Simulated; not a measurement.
# BeSe (singlet): PBE, BLYP, r2SCAN, B97M-V, PBE0, B3LYP, wB97M-V, B2PLYP over vertical spin and charge gaps, def2-QZVPP

How well do these functionals follow the top wave-function level for BeSe (singlet) over vertical spin and charge gaps?

Computed with an electronic-structure code, Gaussian basis. Level: def2-QZVPP, all electrons in the functionals, frozen cores in the correlation of double hybrids and RPA.

To be run: PBE, BLYP, r2SCAN, B97M-V, PBE0, B3LYP, wB97M-V, B2PLYP, at charge 0, singlet; charge 0, triplet; charge 1, doublet.

6 further runs of the same task are left out: 6 set aside as unsound or not needed.

## 1. The system

The geometry is a PBE0/def2-TZVP stationary point (not a proven minimum). No spin-orbit coupling is included. The filled d shell of Se may be among the frozen orbitals whatever the setting's name suggests; the logs give the count.

2 atoms, charge 0, spin multiplicity 1.

Atoms are counted from 1 here; the program's logs count them from 0.

Bond lengths: Se1–Be2 1.868 Å.

No dispersion term is added; B97M-V, wB97M-V hold VV10 nonlocal correlation. B3LYP takes the VWN-RPA correlation.

The geometry shown and the zero of energy belong to the point charge 0, singlet. The yardstick, RCCSD(T), and other wave-function levels (R restricted, U unrestricted, valence and pair active spaces) come from earlier runs.

## 2. PBE, charge 0, singlet

in.yaml reads:

```yaml
crystal:
  periodic: [false, false, false]
  atoms:
    - {symbol: Se, position_ang: [0.000000, 0.000000, 0.000000]}
    - {symbol: Be, position_ang: [0.000000, 0.000000, 1.867800]}
basis:
  gaussian: {orbitals: "def2-QZVPP.json"}
magnetization: {spin_polarized: true, initial_magnetization: 0}
hamiltonian: {xc: {name: PBE}}
output: {orbitals: {seedname: orbitals}}
```

On the command line:

```bash
> dft run in.yaml --threads 1 --pin off --events-out ev --progress --plain --max-ram 2393MiB
```

Standard output:

```text
Functional definition: PBE
  name "PBE"
  cite "Perdew, Burke & Ernzerhof, Phys. Rev. Lett. 77, 3865 (1996) doi:10.1103/PhysRevLett.77.3865"
  parent pbe
  parameter kappa = 0.804
  parameter beta = 0.06672455060314922
  exchange = pbe_x(kappa = kappa, mu = beta*pi^2/3)
  correlation = pbe_c(beta = beta)
660 factors; their error is unknown
mean field evaluation 1: about -65737.6522 eV, gradient 1.9e1 eV
mean field evaluation 2: about -65679.7169 eV, gradient 8.2e1 eV
mean field evaluation 4: about -65740.5342 eV, gradient 5.7e0 eV
mean field evaluation 8: about -65740.7360 eV, gradient 7.2e-2 eV
mean field evaluation 16: about -65740.7360 eV, gradient 1.2e-4 eV
mean field evaluation 32: about -65739.7171 eV, gradient 1.7e-1 eV
mean field evaluation 64: about -65740.6850 eV, gradient 8.9e-1 eV
mean field -65740.73603221 eV, -2415.9274885123 hartree, gradient 5.0e-6 eV, S^2 0.000000; 11 other end points of the search recorded, 0 dependent functions left out
reference -65740.73606428 eV, -2415.9274896910 hartree; 19, 19 occupied and 106, 106 virtual orbitals, 660 factors
Total energy: -65740.73606428 eV, -2415.9274896910 hartree
```

It took 14 s on 1 thread of Arm Neoverse V1, shared host.

From the report: ⟨S²⟩ of the determinant 0.000 (pure singlet: 0.00).

## 3. PBE, charge 0, triplet

Edit in.yaml of step 2 so:

```diff
@@ -7,3 +7,3 @@
   gaussian: {orbitals: "def2-QZVPP.json"}
-magnetization: {spin_polarized: true, initial_magnetization: 0}
+magnetization: {spin_polarized: true, initial_magnetization: 2}
 hamiltonian: {xc: {name: PBE}}
```

Launched as before.

Standard output:

```text
Functional definition: PBE
  name "PBE"
  cite "Perdew, Burke & Ernzerhof, Phys. Rev. Lett. 77, 3865 (1996) doi:10.1103/PhysRevLett.77.3865"
  parent pbe
  parameter kappa = 0.804
  parameter beta = 0.06672455060314922
  exchange = pbe_x(kappa = kappa, mu = beta*pi^2/3)
  correlation = pbe_c(beta = beta)
660 factors; their error is unknown
mean field evaluation 1: about -65739.2722 eV, gradient 1.1e1 eV
mean field evaluation 2: about -65739.4821 eV, gradient 7.9e0 eV
mean field evaluation 4: about -65739.7669 eV, gradient 5.5e-1 eV
mean field evaluation 8: about -65739.7623 eV, gradient 1.0e-2 eV
mean field evaluation 16: about -65737.8668 eV, gradient 7.2e0 eV
mean field -65739.76228947 eV, -2415.8917041269 hartree, gradient 1.3e-5 eV, S^2 2.003138; 1 other end points of the search recorded, 0 dependent functions left out
reference -65739.76232268 eV, -2415.8917053471 hartree; 20, 18 occupied and 105, 107 virtual orbitals, 660 factors
Total energy: -65739.76232268 eV, -2415.8917053471 hartree
```

Run time: 3.8 s. Hardware: 1 thread of Arm Neoverse V1, shared host.

From the report: ⟨S²⟩ of the determinant 2.003 (pure triplet: 2.00).

From charge 0, singlet: +22.5 kcal/mol.

## 4. PBE, charge 1, doublet

Edit in.yaml of step 3 so:

```diff
@@ -7,3 +7,4 @@
   gaussian: {orbitals: "def2-QZVPP.json"}
-magnetization: {spin_polarized: true, initial_magnetization: 2}
+total_charge: 1
+magnetization: {spin_polarized: true, initial_magnetization: 1}
 hamiltonian: {xc: {name: PBE}}
```

Same command.

Standard output:

```text
Functional definition: PBE
  name "PBE"
  cite "Perdew, Burke & Ernzerhof, Phys. Rev. Lett. 77, 3865 (1996) doi:10.1103/PhysRevLett.77.3865"
  parent pbe
  parameter kappa = 0.804
  parameter beta = 0.06672455060314922
  exchange = pbe_x(kappa = kappa, mu = beta*pi^2/3)
  correlation = pbe_c(beta = beta)
660 factors; their error is unknown
mean field evaluation 1: about -65727.9180 eV, gradient 2.4e1 eV
mean field evaluation 2: about -65697.6238 eV, gradient 7.1e1 eV
mean field evaluation 4: about -65731.5405 eV, gradient 6.5e0 eV
mean field evaluation 8: about -65731.7708 eV, gradient 7.4e-2 eV
mean field evaluation 16: about -65728.1042 eV, gradient 1.3e1 eV
mean field evaluation 32: about -65729.7947 eV, gradient 2.0e0 eV
mean field -65731.77082152 eV, -2415.5980230963 hartree, gradient 8.6e-5 eV, S^2 0.753292; 6 other end points of the search recorded, 0 dependent functions left out
reference -65731.77085699 eV, -2415.5980243997 hartree; 19, 18 occupied and 106, 107 virtual orbitals, 660 factors
Total energy: -65731.77085699 eV, -2415.5980243997 hartree
```

It took 7.5 s on 1 thread of Arm Neoverse V1, shared host.

From the report: ⟨S²⟩ of the determinant 0.753 (pure doublet: 0.75).

From charge 0, singlet: +206.7 kcal/mol.

## 5. BLYP, charge 0, singlet

in.yaml reads:

```yaml
crystal:
  periodic: [false, false, false]
  atoms:
    - {symbol: Se, position_ang: [0.000000, 0.000000, 0.000000]}
    - {symbol: Be, position_ang: [0.000000, 0.000000, 1.867800]}
basis:
  gaussian: {orbitals: "def2-QZVPP.json"}
magnetization: {spin_polarized: true, initial_magnetization: 0}
hamiltonian: {xc: {name: BLYP}}
```

Launched as before.

Standard output (excerpt; [...] marks lines left out):

```text
Functional definition: BLYP
  name "BLYP"
  cite "Becke, Phys. Rev. A 38, 3098 (1988) doi:10.1103/PhysRevA.38.3098"
  cite "Lee, Yang & Parr, Phys. Rev. B 37, 785 (1988) doi:10.1103/PhysRevB.37.785"
[...]
660 factors; their error is unknown
[...]
mean field -65752.42309821 eV, -2416.3569802660 hartree, gradient 3.4e-6 eV, S^2 0.000000; 11 other end points of the search recorded, 0 dependent functions left out
reference -65752.42333251 eV, -2416.3569888763 hartree; 19, 19 occupied and 106, 106 virtual orbitals, 660 factors
Total energy: -65752.42333251 eV, -2416.3569888763 hartree
```

Run time: 15 s. Hardware: 1 thread of Arm Neoverse V1, shared host.

From the report: ⟨S²⟩ of the determinant 0.000 (pure singlet: 0.00).

## 6. BLYP, charge 0, triplet

Edit in.yaml of step 5 so:

```diff
@@ -7,3 +7,3 @@
   gaussian: {orbitals: "def2-QZVPP.json"}
-magnetization: {spin_polarized: true, initial_magnetization: 0}
+magnetization: {spin_polarized: true, initial_magnetization: 2}
 hamiltonian: {xc: {name: BLYP}}
```

The command is unchanged.

Standard output:

```text
Functional definition: BLYP
  name "BLYP"
  cite "Becke, Phys. Rev. A 38, 3098 (1988) doi:10.1103/PhysRevA.38.3098"
  cite "Lee, Yang & Parr, Phys. Rev. B 37, 785 (1988) doi:10.1103/PhysRevB.37.785"
  parameter beta = 0.0042
  parameter a = 0.04918
  parameter b = 0.132
  parameter c = 0.2533
  parameter d = 0.349
  exchange = b88_x(beta = beta)
  correlation = lyp_c(a = a, b = b, c = c, d = d)
660 factors; their error is unknown
mean field evaluation 1: about -65750.8740 eV, gradient 1.1e1 eV
mean field evaluation 2: about -65750.8442 eV, gradient 1.0e1 eV
mean field evaluation 4: about -65751.3970 eV, gradient 1.7e0 eV
mean field evaluation 8: about -65751.4135 eV, gradient 5.6e-3 eV
mean field evaluation 16: about -65751.4086 eV, gradient 1.4e-5 eV
mean field evaluation 32: about -65751.4086 eV, gradient 1.3e-5 eV
mean field -65751.40861812 eV, -2416.3196988106 hartree, gradient 1.3e-5 eV, S^2 2.002142; 3 other end points of the search recorded, 0 dependent functions left out
reference -65751.40885001 eV, -2416.3197073322 hartree; 20, 18 occupied and 105, 107 virtual orbitals, 660 factors
Total energy: -65751.40885001 eV, -2416.3197073322 hartree
```

Run time: 4 s. Hardware: 1 thread of Arm Neoverse V1, shared host.

From the report: ⟨S²⟩ of the determinant 2.002 (pure triplet: 2.00).

From charge 0, singlet: +23.4 kcal/mol.

## 7. BLYP, charge 1, doublet

Edit in.yaml of step 6 so:

```diff
@@ -7,3 +7,4 @@
   gaussian: {orbitals: "def2-QZVPP.json"}
-magnetization: {spin_polarized: true, initial_magnetization: 2}
+total_charge: 1
+magnetization: {spin_polarized: true, initial_magnetization: 1}
 hamiltonian: {xc: {name: BLYP}}
```

Same command.

Standard output (excerpt; [...] marks lines left out):

```text
Functional definition: BLYP
  name "BLYP"
  cite "Becke, Phys. Rev. A 38, 3098 (1988) doi:10.1103/PhysRevA.38.3098"
  cite "Lee, Yang & Parr, Phys. Rev. B 37, 785 (1988) doi:10.1103/PhysRevB.37.785"
[...]
660 factors; their error is unknown
[...]
mean field -65743.56071740 eV, -2416.0312937785 hartree, gradient 1.6e-5 eV, S^2 0.752560; 12 other end points of the search recorded, 0 dependent functions left out
reference -65743.56096919 eV, -2416.0313030315 hartree; 19, 18 occupied and 106, 107 virtual orbitals, 660 factors
Total energy: -65743.56096919 eV, -2416.0313030315 hartree
```

It took 13 s on 1 thread of Arm Neoverse V1, shared host.

From the report: ⟨S²⟩ of the determinant 0.753 (pure doublet: 0.75).

From charge 0, singlet: +204.4 kcal/mol.

## 8. r2SCAN, charge 0, singlet

in.yaml reads:

```yaml
crystal:
  periodic: [false, false, false]
  atoms:
    - {symbol: Se, position_ang: [0.000000, 0.000000, 0.000000]}
    - {symbol: Be, position_ang: [0.000000, 0.000000, 1.867800]}
basis:
  gaussian: {orbitals: "def2-QZVPP.json"}
magnetization: {spin_polarized: true, initial_magnetization: 0}
hamiltonian: {xc: {name: r2SCAN}}
```

The command is unchanged.

Standard output (excerpt; [...] marks lines left out):

```text
Functional definition: r2SCAN
  name "r2SCAN"
  cite "Furness, Kaplan, Ning, Perdew & Sun, J. Phys. Chem. Lett. 11, 8208 (2020) doi:10.1021/acs.jpclett.0c02405"
  cite "Furness, Kaplan, Ning, Perdew & Sun, J. Phys. Chem. Lett. 11, 9248 (2020) doi:10.1021/acs.jpclett.0c03077"
  parent r2scan
[...]
660 factors; their error is unknown
[...]
mean field -65750.68533337 eV, -2416.2931185860 hartree, gradient 5.9e-6 eV, S^2 0.000000; 11 other end points of the search recorded, 0 dependent functions left out
reference -65750.68535024 eV, -2416.2931192061 hartree; 19, 19 occupied and 106, 106 virtual orbitals, 660 factors
Total energy: -65750.68535024 eV, -2416.2931192061 hartree
```

It took 38 s on 1 thread of Arm Neoverse V1, shared host; peak memory 0.26 GiB.

From the report: ⟨S²⟩ of the determinant 0.000 (pure singlet: 0.00).

## 9. r2SCAN, charge 0, triplet

Edit in.yaml of step 8 so:

```diff
@@ -7,3 +7,3 @@
   gaussian: {orbitals: "def2-QZVPP.json"}
-magnetization: {spin_polarized: true, initial_magnetization: 0}
+magnetization: {spin_polarized: true, initial_magnetization: 2}
 hamiltonian: {xc: {name: r2SCAN}}
```

Same command.

Standard output:

```text
Functional definition: r2SCAN
  name "r2SCAN"
  cite "Furness, Kaplan, Ning, Perdew & Sun, J. Phys. Chem. Lett. 11, 8208 (2020) doi:10.1021/acs.jpclett.0c02405"
  cite "Furness, Kaplan, Ning, Perdew & Sun, J. Phys. Chem. Lett. 11, 9248 (2020) doi:10.1021/acs.jpclett.0c03077"
  parent r2scan
  parameter k0 = 0.174
  parameter k1 = 0.065
  parameter a1 = 4.9479
  exchange = r2scan_x(k0 = k0, k1 = k1, a1 = a1)
  correlation = r2scan_c
660 factors; their error is unknown
mean field evaluation 1: about -65749.4376 eV, gradient 9.3e0 eV
mean field evaluation 2: about -65749.6964 eV, gradient 6.4e0 eV
mean field evaluation 4: about -65749.8818 eV, gradient 5.8e-1 eV
mean field evaluation 8: about -65749.8779 eV, gradient 1.1e-2 eV
mean field evaluation 16: about -65749.5830 eV, gradient 6.5e0 eV
mean field -65749.87792724 eV, -2416.2634469582 hartree, gradient 3.1e-5 eV, S^2 2.005496; 1 other end points of the search recorded, 0 dependent functions left out
reference -65749.87794297 eV, -2416.2634475362 hartree; 20, 18 occupied and 105, 107 virtual orbitals, 660 factors
Total energy: -65749.87794297 eV, -2416.2634475362 hartree
```

It took 8.5 s on 1 thread of Arm Neoverse V1, shared host.

From the report: ⟨S²⟩ of the determinant 2.005 (pure triplet: 2.00).

From charge 0, singlet: +18.6 kcal/mol.

## 10. r2SCAN, charge 1, doublet

Edit in.yaml of step 9 so:

```diff
@@ -7,3 +7,4 @@
   gaussian: {orbitals: "def2-QZVPP.json"}
-magnetization: {spin_polarized: true, initial_magnetization: 2}
+total_charge: 1
+magnetization: {spin_polarized: true, initial_magnetization: 1}
 hamiltonian: {xc: {name: r2SCAN}}
```

The command is unchanged.

Standard output:

```text
Functional definition: r2SCAN
  name "r2SCAN"
  cite "Furness, Kaplan, Ning, Perdew & Sun, J. Phys. Chem. Lett. 11, 8208 (2020) doi:10.1021/acs.jpclett.0c02405"
  cite "Furness, Kaplan, Ning, Perdew & Sun, J. Phys. Chem. Lett. 11, 9248 (2020) doi:10.1021/acs.jpclett.0c03077"
  parent r2scan
  parameter k0 = 0.174
  parameter k1 = 0.065
  parameter a1 = 4.9479
  exchange = r2scan_x(k0 = k0, k1 = k1, a1 = a1)
  correlation = r2scan_c
660 factors; their error is unknown
mean field evaluation 1: about -65738.4549 eV, gradient 2.4e1 eV
mean field evaluation 2: about -65730.6251 eV, gradient 4.7e1 eV
mean field evaluation 4: about -65741.7706 eV, gradient 3.1e0 eV
mean field evaluation 8: about -65741.8034 eV, gradient 1.7e-2 eV
mean field evaluation 16: about -65741.8034 eV, gradient 3.1e-5 eV
mean field -65741.80340293 eV, -2415.9667136627 hartree, gradient 3.1e-5 eV, S^2 0.756060; 1 other end points of the search recorded, 0 dependent functions left out
reference -65741.80341546 eV, -2415.9667141233 hartree; 19, 18 occupied and 106, 107 virtual orbitals, 660 factors
Total energy: -65741.80341546 eV, -2415.9667141233 hartree
```

Wall time 8.5 s (1 thread of Arm Neoverse V1, shared host).

From the report: ⟨S²⟩ of the determinant 0.756 (pure doublet: 0.75).

From charge 0, singlet: +204.8 kcal/mol.

## 11. B97M-V, charge 0, singlet

in.yaml reads:

```yaml
crystal:
  periodic: [false, false, false]
  atoms:
    - {symbol: Se, position_ang: [0.000000, 0.000000, 0.000000]}
    - {symbol: Be, position_ang: [0.000000, 0.000000, 1.867800]}
basis:
  gaussian: {orbitals: "def2-QZVPP.json"}
magnetization: {spin_polarized: true, initial_magnetization: 0}
hamiltonian: {xc: {name: B97M-V}}
```

Same command.

Standard output (excerpt; [...] marks lines left out):

```text
Functional definition: B97M-V
  name "B97M-V"
  cite "Mardirossian & Head-Gordon, J. Chem. Phys. 142, 074111 (2015) doi:10.1063/1.4907719"
  cite "Becke, J. Chem. Phys. 107, 8554 (1997) doi:10.1063/1.475007"
  cite "Vydrov & Van Voorhis, J. Chem. Phys. 133, 244103 (2010) doi:10.1063/1.3521275"
  # Of w^i u^j: cxij and so on, Table III.
[...]
  gx(w, u) = cx00 + cx01*u + cx02*u^2 + (cx10 + cx11*u)*w
  gss(w, u) = css00 + css02*u^2 + css10*w + (css32*w^3 + css42*w^4)*u^2
  gos(w, u) = cos00 + cos01*u + cos03*u^3 + cos10*w + cos32*w^3*u^2
[...]
      + integral(e_c_pw_mod_opposite_spin*gos(b97_w_opposite, b97_u_opposite)) + vv10(b, c)
660 factors; their error is unknown
[...]
mean field -65739.84806202 eV, -2415.8948562099 hartree, gradient 8.3e-6 eV, S^2 0.000000; 11 other end points of the search recorded, 0 dependent functions left out
reference -65739.84811006 eV, -2415.8948579753 hartree; 19, 19 occupied and 106, 106 virtual orbitals, 660 factors
Total energy: -65739.84811006 eV, -2415.8948579753 hartree
```

Run time: 43 s. Hardware: 1 thread of Arm Neoverse V1, shared host; peak memory 0.29 GiB.

From the report: ⟨S²⟩ of the determinant 0.000 (pure singlet: 0.00).

## 12. B97M-V, charge 0, triplet

Edit in.yaml of step 11 so:

```diff
@@ -7,3 +7,3 @@
   gaussian: {orbitals: "def2-QZVPP.json"}
-magnetization: {spin_polarized: true, initial_magnetization: 0}
+magnetization: {spin_polarized: true, initial_magnetization: 2}
 hamiltonian: {xc: {name: B97M-V}}
```

Launched as before.

Standard output (excerpt; [...] marks lines left out):

```text
Functional definition: B97M-V
  name "B97M-V"
  cite "Mardirossian & Head-Gordon, J. Chem. Phys. 142, 074111 (2015) doi:10.1063/1.4907719"
  cite "Becke, J. Chem. Phys. 107, 8554 (1997) doi:10.1063/1.475007"
  cite "Vydrov & Van Voorhis, J. Chem. Phys. 133, 244103 (2010) doi:10.1063/1.3521275"
  # Of w^i u^j: cxij and so on, Table III.
[...]
  gx(w, u) = cx00 + cx01*u + cx02*u^2 + (cx10 + cx11*u)*w
  gss(w, u) = css00 + css02*u^2 + css10*w + (css32*w^3 + css42*w^4)*u^2
  gos(w, u) = cos00 + cos01*u + cos03*u^3 + cos10*w + cos32*w^3*u^2
[...]
      + integral(e_c_pw_mod_opposite_spin*gos(b97_w_opposite, b97_u_opposite)) + vv10(b, c)
660 factors; their error is unknown
[...]
mean field -65738.87142649 eV, -2415.8589655160 hartree, gradient 7.4e-5 eV, S^2 2.005328; 3 other end points of the search recorded, 0 dependent functions left out
reference -65738.87147381 eV, -2415.8589672552 hartree; 20, 18 occupied and 105, 107 virtual orbitals, 660 factors
Total energy: -65738.87147381 eV, -2415.8589672552 hartree
```

Run time: 14 s. Hardware: 1 thread of Arm Neoverse V1, shared host; peak memory 0.25 GiB.

From the report: ⟨S²⟩ of the determinant 2.005 (pure triplet: 2.00).

From charge 0, singlet: +22.5 kcal/mol.

## 13. B97M-V, charge 1, doublet

Edit in.yaml of step 12 so:

```diff
@@ -7,3 +7,4 @@
   gaussian: {orbitals: "def2-QZVPP.json"}
-magnetization: {spin_polarized: true, initial_magnetization: 2}
+total_charge: 1
+magnetization: {spin_polarized: true, initial_magnetization: 1}
 hamiltonian: {xc: {name: B97M-V}}
```

The command is unchanged.

Standard output (excerpt; [...] marks lines left out):

```text
Functional definition: B97M-V
  name "B97M-V"
  cite "Mardirossian & Head-Gordon, J. Chem. Phys. 142, 074111 (2015) doi:10.1063/1.4907719"
  cite "Becke, J. Chem. Phys. 107, 8554 (1997) doi:10.1063/1.475007"
  cite "Vydrov & Van Voorhis, J. Chem. Phys. 133, 244103 (2010) doi:10.1063/1.3521275"
  # Of w^i u^j: cxij and so on, Table III.
[...]
  gx(w, u) = cx00 + cx01*u + cx02*u^2 + (cx10 + cx11*u)*w
  gss(w, u) = css00 + css02*u^2 + css10*w + (css32*w^3 + css42*w^4)*u^2
  gos(w, u) = cos00 + cos01*u + cos03*u^3 + cos10*w + cos32*w^3*u^2
[...]
      + integral(e_c_pw_mod_opposite_spin*gos(b97_w_opposite, b97_u_opposite)) + vv10(b, c)
660 factors; their error is unknown
[...]
mean field -65731.06903762 eV, -2415.5722330137 hartree, gradient 6.5e-5 eV, S^2 0.754664; 3 other end points of the search recorded, 0 dependent functions left out
reference -65731.06908757 eV, -2415.5722348493 hartree; 19, 18 occupied and 106, 107 virtual orbitals, 660 factors
Total energy: -65731.06908757 eV, -2415.5722348493 hartree
```

Wall time 14 s (1 thread of Arm Neoverse V1, shared host); peak memory 0.25 GiB.

From the report: ⟨S²⟩ of the determinant 0.755 (pure doublet: 0.75).

From charge 0, singlet: +202.4 kcal/mol.

## 14. PBE0, charge 0, singlet

in.yaml reads:

```yaml
crystal:
  periodic: [false, false, false]
  atoms:
    - {symbol: Se, position_ang: [0.000000, 0.000000, 0.000000]}
    - {symbol: Be, position_ang: [0.000000, 0.000000, 1.867800]}
basis:
  gaussian: {orbitals: "def2-QZVPP.json"}
magnetization: {spin_polarized: true, initial_magnetization: 0}
hamiltonian: {xc: {name: PBE0}}
output: {orbitals: {seedname: orbitals}}
```

Same command.

Standard output:

```text
Functional definition: PBE0
  name "PBE0"
  cite "Adamo & Barone, J. Chem. Phys. 110, 6158 (1999) doi:10.1063/1.478522"
  cite "Perdew, Burke & Ernzerhof, Phys. Rev. Lett. 77, 3865 (1996) doi:10.1103/PhysRevLett.77.3865"
  parent pbe
  parameter a = 0.25
  parameter kappa = 0.804
  parameter beta = 0.06672455060314922
  exchange = (1 - a)*pbe_x(kappa = kappa, mu = beta*pi^2/3) + a*exact_x
  correlation = pbe_c(beta = beta)
722 factors; their error is unknown
mean field evaluation 1: about -65740.2543 eV, gradient 1.6e1 eV
mean field evaluation 2: about -65722.1280 eV, gradient 5.4e1 eV
mean field evaluation 4: about -65742.5566 eV, gradient 1.8e0 eV
mean field evaluation 8: about -65742.7717 eV, gradient 1.0e-2 eV
mean field evaluation 16: about -65742.7717 eV, gradient 1.7e-5 eV
mean field -65742.77174610 eV, -2416.0022996180 hartree, gradient 1.7e-5 eV, S^2 0.000000; 2 other end points of the search recorded, 0 dependent functions left out
reference -65742.77177082 eV, -2416.0023005266 hartree; 19, 19 occupied and 106, 106 virtual orbitals, 722 factors
Total energy: -65742.77177082 eV, -2416.0023005266 hartree
```

Wall time 7 s (1 thread of Arm Neoverse V1, shared host).

From the report: ⟨S²⟩ of the determinant 0.000 (pure singlet: 0.00).

## 15. PBE0, charge 0, triplet

Edit in.yaml of step 14 so:

```diff
@@ -7,3 +7,3 @@
   gaussian: {orbitals: "def2-QZVPP.json"}
-magnetization: {spin_polarized: true, initial_magnetization: 0}
+magnetization: {spin_polarized: true, initial_magnetization: 2}
 hamiltonian: {xc: {name: PBE0}}
```

Launched as before.

Standard output:

```text
Functional definition: PBE0
  name "PBE0"
  cite "Adamo & Barone, J. Chem. Phys. 110, 6158 (1999) doi:10.1063/1.478522"
  cite "Perdew, Burke & Ernzerhof, Phys. Rev. Lett. 77, 3865 (1996) doi:10.1103/PhysRevLett.77.3865"
  parent pbe
  parameter a = 0.25
  parameter kappa = 0.804
  parameter beta = 0.06672455060314922
  exchange = (1 - a)*pbe_x(kappa = kappa, mu = beta*pi^2/3) + a*exact_x
  correlation = pbe_c(beta = beta)
722 factors; their error is unknown
mean field evaluation 1: about -65741.4038 eV, gradient 7.9e0 eV
mean field evaluation 2: about -65741.7123 eV, gradient 3.9e0 eV
mean field evaluation 4: about -65741.8007 eV, gradient 4.6e-1 eV
mean field evaluation 8: about -65742.0026 eV, gradient 2.6e-2 eV
mean field -65742.00261849 eV, -2415.9740346998 hartree, gradient 2.7e-5 eV, S^2 2.003964; 0 other end points of the search recorded, 0 dependent functions left out
reference -65742.00264375 eV, -2415.9740356278 hartree; 20, 18 occupied and 105, 107 virtual orbitals, 722 factors
Total energy: -65742.00264375 eV, -2415.9740356278 hartree
```

Run time: 3.2 s. Hardware: 1 thread of Arm Neoverse V1, shared host.

From the report: ⟨S²⟩ of the determinant 2.004 (pure triplet: 2.00).

From charge 0, singlet: +17.7 kcal/mol.

(Continued in part 2 of 2.)
